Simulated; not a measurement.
**SiO2: Sb on a Si site**

Aim: put Sb on a Si site into a supercell of SiO2 (P4_32_12 host), relax it, and see where its spin, its levels and any extra charge sit.

Method: DFT PBE, scalar-relativistic, plane waves, PAW.

**1. Starting point**

The structure is tetragonal, space group P4_32_12 (No. 96). Conventional cell: a = 4.933 Å, b = 4.933 Å, c = 6.465 Å, α = 90.00°, β = 90.00°, γ = 90.00°. Si (site symmetry 2) has 4 O at 1.62 Å in its first shell of neighbours. O (site symmetry 1) is surrounded by 2 Si at 1.62 Å.

Coordinates:

```
CELL_PARAMETERS angstrom
-4.93290 4.93290 6.46450
4.93290 -4.93290 6.46450
4.93290 4.93290 -6.46450
ATOMIC_POSITIONS crystal
Si 0.65885 0.15885 0.31771
Si 0.15885 0.65885 0.31771
Si 0.15885 0.15885 0.81771
Si 0.65885 0.65885 0.81771
Si 0.78385 0.46615 0.00000
Si 0.28385 0.96615 0.00000
Si 0.28385 0.46615 0.50000
Si 0.78385 0.96615 0.50000
Si 0.09115 0.09115 0.18230
Si 0.59115 0.59115 0.18230
Si 0.59115 0.09115 0.68229
Si 0.09115 0.59115 0.68229
Si 0.71615 0.03385 0.00000
Si 0.21615 0.53385 0.00000
Si 0.21615 0.03385 0.50000
Si 0.71615 0.53385 0.50000
O 0.08325 0.03513 0.31645
O 0.58325 0.53514 0.31645
O 0.58325 0.03513 0.81646
O 0.08325 0.53514 0.81646
O 0.66014 0.34368 0.45188
O 0.16013 0.84368 0.45188
O 0.16013 0.34368 0.95188
O 0.66014 0.84368 0.95188
O 0.46868 0.01680 0.18355
O 0.96868 0.51680 0.18355
O 0.96868 0.01680 0.68354
O 0.46868 0.51680 0.68354
O 0.64180 0.45825 0.04811
O 0.14180 0.95825 0.04811
O 0.14180 0.45825 0.54812
O 0.64180 0.95825 0.54812
O 0.79175 0.10820 0.45188
O 0.29175 0.60820 0.45188
O 0.29175 0.10820 0.95188
O 0.79175 0.60820 0.95188
O 0.71486 0.16675 0.18355
O 0.21487 0.66675 0.18355
O 0.21487 0.16675 0.68354
O 0.71486 0.66675 0.68354
O 0.90632 0.08987 0.04811
O 0.40632 0.58986 0.04811
O 0.40632 0.08987 0.54812
O 0.90632 0.58986 0.54812
O 0.23320 0.28132 0.31645
O 0.73320 0.78132 0.31645
O 0.73320 0.28132 0.81646
O 0.23320 0.78132 0.81646
```

The runs take a perfect supercell of 48 atoms; the defect goes to fractional position (0.659, 0.159, 0.318).

**2. The perfect supercell**

input.yaml

```yaml
crystal:
  lattice:
    - [-4.9329, 4.9329, 6.4645]
    - [4.9329, -4.9329, 6.4645]
    - [4.9329, 4.9329, -6.4645]
  atoms:
    - { symbol: Si, position: [0.658853, 0.158852, 0.317705] }
    - { symbol: Si, position: [0.158852, 0.658853, 0.317705] }
    - { symbol: Si, position: [0.158852, 0.158852, 0.817705] }
    - { symbol: Si, position: [0.658853, 0.658853, 0.817705] }
    - { symbol: Si, position: [0.783853, 0.466148, 0.0] }
    - { symbol: Si, position: [0.283852, 0.966147, 0.0] }
    - { symbol: Si, position: [0.283852, 0.466148, 0.5] }
    - { symbol: Si, position: [0.783853, 0.966147, 0.5] }
    - { symbol: Si, position: [0.091148, 0.091148, 0.182295] }
    - { symbol: Si, position: [0.591148, 0.591148, 0.182295] }
    - { symbol: Si, position: [0.591148, 0.091148, 0.682295] }
    - { symbol: Si, position: [0.091148, 0.591148, 0.682295] }
    - { symbol: Si, position: [0.716147, 0.033853, 0.0] }
    - { symbol: Si, position: [0.216148, 0.533853, 0.0] }
    - { symbol: Si, position: [0.216148, 0.033853, 0.5] }
    - { symbol: Si, position: [0.716147, 0.533853, 0.5] }
    - { symbol: O, position: [0.08325, 0.035135, 0.316455] }
    - { symbol: O, position: [0.58325, 0.535135, 0.316455] }
    - { symbol: O, position: [0.58325, 0.035135, 0.816455] }
    - { symbol: O, position: [0.08325, 0.535135, 0.816455] }
    - { symbol: O, position: [0.660135, 0.34368, 0.451885] }
    - { symbol: O, position: [0.160135, 0.84368, 0.451885] }
    - { symbol: O, position: [0.160135, 0.34368, 0.951885] }
    - { symbol: O, position: [0.660135, 0.84368, 0.951885] }
    - { symbol: O, position: [0.46868, 0.016795, 0.183545] }
    - { symbol: O, position: [0.96868, 0.516795, 0.183545] }
    - { symbol: O, position: [0.96868, 0.016795, 0.683545] }
    - { symbol: O, position: [0.46868, 0.516795, 0.683545] }
    - { symbol: O, position: [0.641795, 0.45825, 0.048115] }
    - { symbol: O, position: [0.141795, 0.95825, 0.048115] }
    - { symbol: O, position: [0.141795, 0.45825, 0.548115] }
    - { symbol: O, position: [0.641795, 0.95825, 0.548115] }
    - { symbol: O, position: [0.79175, 0.108205, 0.451885] }
    - { symbol: O, position: [0.29175, 0.608205, 0.451885] }
    - { symbol: O, position: [0.29175, 0.108205, 0.951885] }
    - { symbol: O, position: [0.79175, 0.608205, 0.951885] }
    - { symbol: O, position: [0.714865, 0.16675, 0.183545] }
    - { symbol: O, position: [0.214865, 0.66675, 0.183545] }
    - { symbol: O, position: [0.214865, 0.16675, 0.683545] }
    - { symbol: O, position: [0.714865, 0.66675, 0.683545] }
    - { symbol: O, position: [0.90632, 0.089865, 0.048115] }
    - { symbol: O, position: [0.40632, 0.589865, 0.048115] }
    - { symbol: O, position: [0.40632, 0.089865, 0.548115] }
    - { symbol: O, position: [0.90632, 0.589865, 0.548115] }
    - { symbol: O, position: [0.233205, 0.28132, 0.316455] }
    - { symbol: O, position: [0.733205, 0.78132, 0.316455] }
    - { symbol: O, position: [0.733205, 0.28132, 0.816455] }
    - { symbol: O, position: [0.233205, 0.78132, 0.816455] }
basis:
  ecutwfc: 420
  fft_grid_basis: typed
kpoints:
  mp_grid: { grid: [2, 2, 2] }
hamiltonian:
  xc: pbe
  pseudopotentials: { kind: paw }
scf:
  occupations: { method: gaussian, width: 0.05 }
output:
  forces: true
  stress: false
  eigenvalues: true
  bader: false
  write_density: true
  volumetric_format: npy
```

Started as:

```sh
> dft run input.yaml --threads 4 --pin off --max-ram 10240MiB --backend cpu --events-out ev --progress --plain --runs-dir out
```

What it wrote, cut to the lines that bear on the results:

```text
Warning: the atoms were moved onto the symmetric positions of the space group found under crystal.symmetry.tolerance 1.0e-5 (fractional; no operation is sought that the atoms, as they stand in a round, miss by more than twice it, and no atom is moved by as much as it), and the run uses [...]
Warning: RAYON_NUM_THREADS=4 ignored (pool sized by the plan → 4); use --threads N
[...]
Pseudopotentials: kind: paw
Pseudopotential: Si, paw, valence charge 4, recommended cutoff 420 eV (normal), Si.paw
Pseudopotential: O, paw, valence charge 6, recommended cutoff 420 eV (normal), O.paw
Functional definition: PBE
[...]
Crystal: 48 atoms, lattice volume = 629.216 Å³
Basis set: ecut = 420 eV, 12345 PW (Γ), exchange–correlation on 128×128×128 points (8 copies of the dense FFT grid, shifted against one another)
[...]
k-points: 4 of 8
[...]
SCF iter   1: F=—  HF=-28384.418584 eV  |F-HF|=—  |Δ(HF+E_count)|=         —  Δρ=1.17e-3  dr2=2.31e-3  ethr=1.77e-3  ⟨swp⟩=6.0  Hψ=3325  notcnv=0  defer=81
[...]
SCF iter   6: F=-28384.442206 eV  HF=-28384.442206 eV  |F-HF|=5.36e-8  |Δ(HF+E_count)|=   3.35e-6  Δρ=3.65e-6  dr2=6.84e-8  ethr=3.91e-11  ⟨swp⟩=10.8  Hψ=3118  notcnv=0
[...]
SCF converged after 6 iterations
Free energy (F): -28384.442206 eV
[...]
E sigma→0 (E₀):  -28384.442206 eV
Fermi energy:    5.081866 eV
[...]
--- Forces (eV/Å), atoms counted from 1 ---
  atom   1  Si    -0.02399678    -0.02399678     0.00000000
  atom   2  Si    -0.02399678    -0.02399678    -0.00000000
  atom   3  Si    -0.02399678    -0.02399678    -0.00000000
  atom   4  Si    -0.02399678    -0.02399678     0.00000000
  atom   5  Si     0.02399678    -0.02399678     0.00000000
  atom   6  Si     0.02399678    -0.02399678     0.00000000
  atom   7  Si     0.02399678    -0.02399678    -0.00000000
  atom   8  Si     0.02399678    -0.02399678     0.00000000
[...]
--- Band table (eV) ---
[...]
```

Run time: 11 s. Hardware: 4 threads of Arm Neoverse V1, shared host; peak memory 2.2 GiB.

**3. Relaxing the defect cell**

Atoms within 3.2 Å of the site are nudged at random by about 0.03 Å, and the nearest get small starting moments, so that symmetry and spin can break.

input.yaml: that of step 2 with these lines changed.

```diff
@@ -6,3 +6,3 @@
   atoms:
-    - { symbol: Si, position: [0.658853, 0.158852, 0.317705] }
+    - { symbol: Sb, position: [0.6597035308, 0.1593004553, 0.3180357788], spin: 0.5 }
     - { symbol: Si, position: [0.158852, 0.658853, 0.317705] }
@@ -11,5 +11,5 @@
     - { symbol: Si, position: [0.783853, 0.466148, 0.0] }
-    - { symbol: Si, position: [0.283852, 0.966147, 0.0] }
+    - { symbol: Si, position: [0.2736232437, 0.9607520442, -0.0150271859] }
     - { symbol: Si, position: [0.283852, 0.466148, 0.5] }
-    - { symbol: Si, position: [0.783853, 0.966147, 0.5] }
+    - { symbol: Si, position: [0.7847068576, 0.9668764193, 0.5006761573] }
     - { symbol: Si, position: [0.091148, 0.091148, 0.182295] }
@@ -18,6 +18,6 @@
     - { symbol: Si, position: [0.091148, 0.591148, 0.682295] }
-    - { symbol: Si, position: [0.716147, 0.033853, 0.0] }
+    - { symbol: Si, position: [0.7134315941, 0.0322515503, 0.0014490141] }
     - { symbol: Si, position: [0.216148, 0.533853, 0.0] }
     - { symbol: Si, position: [0.216148, 0.033853, 0.5] }
-    - { symbol: Si, position: [0.716147, 0.533853, 0.5] }
+    - { symbol: Si, position: [0.7227098032, 0.5384307803, 0.4979923575] }
     - { symbol: O, position: [0.08325, 0.035135, 0.316455] }
@@ -26,3 +26,3 @@
     - { symbol: O, position: [0.08325, 0.535135, 0.816455] }
-    - { symbol: O, position: [0.660135, 0.34368, 0.451885] }
+    - { symbol: O, position: [0.6623480988, 0.3423680833, 0.4520583329], spin: 0.5 }
     - { symbol: O, position: [0.160135, 0.84368, 0.451885] }
@@ -30,3 +30,3 @@
     - { symbol: O, position: [0.660135, 0.84368, 0.951885] }
-    - { symbol: O, position: [0.46868, 0.016795, 0.183545] }
+    - { symbol: O, position: [0.4640612004, 0.0114954096, 0.1814482012], spin: 0.5 }
     - { symbol: O, position: [0.96868, 0.516795, 0.183545] }
@@ -38,3 +38,3 @@
     - { symbol: O, position: [0.641795, 0.95825, 0.548115] }
-    - { symbol: O, position: [0.79175, 0.108205, 0.451885] }
+    - { symbol: O, position: [0.7902740223, 0.1062674479, 0.4523212818], spin: 0.5 }
     - { symbol: O, position: [0.29175, 0.608205, 0.451885] }
@@ -42,3 +42,3 @@
     - { symbol: O, position: [0.79175, 0.608205, 0.951885] }
-    - { symbol: O, position: [0.714865, 0.16675, 0.183545] }
+    - { symbol: O, position: [0.717162106, 0.1715662875, 0.1873893421], spin: 0.5 }
     - { symbol: O, position: [0.214865, 0.66675, 0.183545] }
@@ -54,2 +54,4 @@
     - { symbol: O, position: [0.233205, 0.78132, 0.816455] }
+magnetization:
+  spin_polarized: true
 basis:
@@ -67,5 +69,10 @@
   stress: false
-  eigenvalues: true
+  eigenvalues: false
   bader: false
-  write_density: true
+  write_density: false
   volumetric_format: npy
+  populations: true
+relax:
+  adjacent_minimum: "off"
+  max_steps: 30
+  f_tol: 0.05
```

Started as:

```sh
> dft run input.yaml --threads 4 --pin off --max-ram 10240MiB --backend cpu --events-out ev --progress --plain --runs-dir out
```

What it wrote:

```text
settings of this run that can trade accuracy for cost: output.eigenvalues: false. Do not mix this run's numbers with those of runs without the same settings; the input reference describes each key
Warning: RAYON_NUM_THREADS=4 ignored (pool sized by the plan → 4); use --threads N
Engine: dft, aarch64-unknown-linux-gnu
[... 1 set-up line as earlier in the session ...]
Pseudopotential: Sb, paw, valence charge 15, recommended cutoff 420 eV (normal), Sb.paw
[... 3 set-up lines as earlier in the session ...]
  parameter kappa = 0.804
  parameter beta = 0.06672455060314922
  exchange = pbe_x(kappa = kappa, mu = beta*pi^2/3)
  correlation = pbe_c(beta = beta)
Crystal: 48 atoms, lattice volume = 629.216 Å³
Basis set: ecut = 420 eV, 12345 PW (Γ), exchange–correlation on 128×128×128 points (8 copies of the dense FFT grid, shifted against one another)
Bands: 183, of which v1, the nominal top of the filled ones, is band 134 counted from 1 (133 counted from 0)
Symmetry: 1 space group operations
Space group: P1 (ITA 1), of the structure as read, at distance tolerance 8.6e-5 Å
Magnetic group: BNS 1.1 (UNI 1), of the structure as read, at distance tolerance 8.6e-5 Å
k-points: 8
Non-local potential: Sb, projectors of the file, l = 0: 2, l = 1: 2, l = 2: 2, l = 3: 2
Non-local potential: Si, projectors of the file, l = 0: 2, l = 1: 2, l = 2: 2
Non-local potential: O, projectors of the file, l = 0: 2, l = 1: 2, l = 2: 1
PAW form: soft (Blöchl's): semilocal exchange-correlation on the pseudo side does not see the compensation charge
PAW one-centre angular grid: Sb, 590 points (default); XC on 64 Gauss nodes
PAW one-centre angular grid: Si, 110 points (default); XC on 64 Gauss nodes
PAW one-centre angular grid: O, 110 points (default); XC on 64 Gauss nodes
Initial density: superposition of atomic densities (chi_scale 0.1, normalization cell, long waves kept (reshape's long-wave potential 0.28 eV rms))
Starting moments: Σ|m| = 2.5 μB on 5 of 48 sites
Initial wavefunctions: pseudopotential atomic-orbital guess
Functional: x = pbe(κ = 0.804, μ = 0.2195149727645171), c = pbe(β = 0.06672455060314922)
SCF iter   1: F=—  HF=-34244.988760 eV  |F-HF|=—  |Δ(HF+E_count)|=         —  Δρ=6.95e-2 (↑6.13e-2 ↓6.95e-2)  dr2=9.61e1  dr2_m=7.30e-1  M=0.898 μB ∫|m|=0.932 μB  β_m=0.30  ethr=3.10e-3  ⟨swp⟩=6.0  Hψ=13636  notcnv=0  defer=161
preconditioner: auto → Kerker (q_TF=auto, 2.365 Å⁻¹)  [metal: Δε(μ)=0.046 eV  Ē_g=14.263 eV  σ=0.050 eV  W_gap=0.45  n_scr=152 (ndim 8)  ℏωp=20.6 eV  f_vac=0.041  D(μ)=3.81/eV (n_scr^D=14)]
spin=Collinear: Kerker preconditioning applied to the charge; magnetization (m = ρ↑ − ρ↓) channel mixes plain (no charge-response kernel on spin).
SCF iter   2: F=—  HF=-34224.829392 eV  |F-HF|=—  |Δ(HF+E_count)|=    2.02e1  Δρ=3.90e-2 (↑3.29e-2 ↓3.90e-2)  dr2=3.12e1  dr2_m=3.96e-1  M=0.750 μB ∫|m|=0.778 μB  β_m=0.30  ethr=3.10e-3  ⟨swp⟩=3.0  Hψ=5597  notcnv=0  defer=697
preconditioner: auto → Resta (q_TF=auto, 2.365 Å⁻¹)  ε∞=3.3  [insulator: Δε(μ)=0.240 eV  Ē_g=13.671 eV  σ=0.050 eV  W_gap=0.63  n_scr=152 (ndim 8)  ℏωp=20.6 eV  f_vac=0.040  D(μ)=4.07/eV (n_scr^D=14)  ε∞_Penn≈3.3]
spin=Collinear: Resta preconditioning applied to the charge; magnetization (m = ρ↑ − ρ↓) channel mixes plain (no charge-response kernel on spin).
SCF iter   3: F=—  HF=-34217.082504 eV  |F-HF|=—  |Δ(HF+E_count)|=    7.75e0  Δρ=1.77e-2 (↑1.71e-2 ↓1.77e-2)  dr2=3.55e0  dr2_m=2.23e-1  M=0.750 μB ∫|m|=0.773 μB  β_m=0.30  ethr=3.10e-3  ⟨swp⟩=3.6  Hψ=4588  notcnv=0  defer=697
SCF iter   4: F=—  HF=-34216.807933 eV  |F-HF|=—  |Δ(HF+E_count)|=   2.75e-1  Δρ=6.36e-3 (↑6.36e-3 ↓4.74e-3)  dr2=1.76e-1  dr2_m=1.40e-1  M=0.623 μB ∫|m|=0.647 μB  β_m=0.30  ethr=1.33e-3  ⟨swp⟩=2.8  Hψ=5138  notcnv=0  defer=699
[... 117 lines left out ...]
    - { symbol: O, position: [0.5901509363387504, 0.02149789440475465, 0.7951447080205569] }
    - { symbol: O, position: [0.08034116781263942, 0.5237635197689046, 0.8124220575505235] }
    - { symbol: O, position: [0.5938906928462895, 0.36188669495129316, 0.45501446613400054] }
    - { symbol: O, position: [0.16114956514863324, 0.8412151435062871, 0.44825745991772625] }
    - { symbol: O, position: [0.17417691155687817, 0.3385043417283944, 0.9534533194184649] }
    - { symbol: O, position: [0.6551604576190659, 0.8586672477357394, 0.9682170445675022] }
    - { symbol: O, position: [0.4590997872832945, -0.02599603497361669, 0.16190212383227817] }
    - { symbol: O, position: [0.9627797624951713, 0.5173024550021776, 0.17798884777930718] }
    - { symbol: O, position: [0.9932126877781664, 0.0037698414160295957, 0.6960994955062958] }
    - { symbol: O, position: [0.45479904041603464, 0.5309906009352255, 0.6959987227720326] }
    - { symbol: O, position: [0.635259461511477, 0.4497485991178565, 0.046559424022757145] }
    - { symbol: O, position: [0.14163299700358262, 0.9599861131021, 0.05105180201458531] }
    - { symbol: O, position: [0.11938493917992091, 0.4529210613078156, 0.5310263699542888] }
    - { symbol: O, position: [0.6660942448420553, 0.9782745366176728, 0.5432133722575692] }
    - { symbol: O, position: [0.8611016700413372, 0.0930857090704301, 0.45502597100276143] }
    - { symbol: O, position: [0.28712295840236396, 0.6070767246073383, 0.44824948445045826] }
    - { symbol: O, position: [0.3130805805351596, 0.10965168951713894, 0.9682731963374416] }
    - { symbol: O, position: [0.779279143884081, 0.6150162858911897, 0.9533731400977654] }
    - { symbol: O, position: [0.7027535362252658, 0.18792098226859846, 0.1619677574908435] }
    - { symbol: O, position: [0.21537820573466845, 0.660851168251074, 0.17810251411924719] }
    - { symbol: O, position: [0.24115239603302674, 0.16503958363673965, 0.6959906008946518] }
    - { symbol: O, position: [0.7027146548561582, 0.6922996993058586, 0.6959119097698403] }
    - { symbol: O, position: [0.9093967670090429, 0.09117813312730538, 0.05111035385156115] }
    - { symbol: O, position: [0.41141248312665657, 0.5968945408011309, 0.04658331483461697] }
    - { symbol: O, position: [0.41162276899452294, 0.07819555288889729, 0.5310410957301719] }
    - { symbol: O, position: [0.8770692064771697, 0.56494028094887, 0.5432281280668121] }
    - { symbol: O, position: [0.2346237895647904, 0.28535224698535494, 0.3233028295103341] }
    - { symbol: O, position: [0.7517442753484724, 0.7709206989268563, 0.3217040205849068] }
    - { symbol: O, position: [0.7320884435525777, 0.28869904853441924, 0.8123383354369507] }
    - { symbol: O, position: [0.20489909897633926, 0.773728928358067, 0.7950653362812177] }
--- Löwdin populations: 48 sites ---
  site symbol       q [e]    m [muB]
     0     Sb     13.1016     0.3880
     1     Si      2.2078     0.0001
     2     Si      2.2185     0.0001
     3     Si      2.2185     0.0001
     4     Si      2.2124     0.0003
     5     Si      2.2432     0.0070
     6     Si      2.2144     0.0003
     7     Si      2.2565     0.0036
     8     Si      2.2111     0.0004
     9     Si      2.2167     0.0011
    10     Si      2.2196     0.0024
    11     Si      2.2195     0.0024
    12     Si      2.2432     0.0070
    13     Si      2.2124     0.0003
    14     Si      2.2144     0.0003
    15     Si      2.2565     0.0036
    16      O      6.7804     0.0009
    17      O      6.7828     0.0024
    18      O      6.7821     0.0040
    19      O      6.7882     0.0012
    20      O      6.7700     0.2063
    21      O      6.7857     0.0002
    22      O      6.7831     0.0000
    23      O      6.7835    -0.0000
    24      O      6.7872     0.0550
    25      O      6.7847     0.0001
    26      O      6.7780     0.0087
    27      O      6.7803     0.0013
    28      O      6.7781     0.0004
    29      O      6.7857     0.0009
    30      O      6.7839     0.0004
    31      O      6.7867     0.0012
    32      O      6.7700     0.2065
    33      O      6.7857     0.0002
    34      O      6.7834    -0.0000
    35      O      6.7831     0.0000
    36      O      6.7872     0.0549
    37      O      6.7847     0.0001
    38      O      6.7803     0.0013
    39      O      6.7780     0.0087
    40      O      6.7857     0.0009
    41      O      6.7781     0.0004
    42      O      6.7839     0.0004
    43      O      6.7867     0.0012
    44      O      6.7804     0.0009
    45      O      6.7828     0.0024
    46      O      6.7882     0.0012
    47      O      6.7821     0.0040
  spilling = 0.013083 (of n_electrons = 267.000000)
settings of this run that can trade accuracy for cost: output.eigenvalues: false. Do not mix this run's numbers with those of runs without the same settings; the input reference describes each key
```

It took 6.6 min on 4 threads of Arm Neoverse V1, shared host; peak memory 3.2 GiB.

| step | energy from step 1 (eV) | largest force component (eV/Å) |
| --- | --- | --- |
| 1 | 0.000 | 17.980 |
| 2 | -6.699 | 5.869 |
| 3 | -8.712 | 1.654 |
| 4 | -9.231 | 0.330 |
| 5 | -9.320 | 0.185 |
| 6 | -9.372 | 0.246 |
| 7 | -9.388 | 0.117 |
| 8 | -9.398 | 0.051 |
| 9 | -9.400 | 0.017 |

(Part 1 of 3 ends here.)
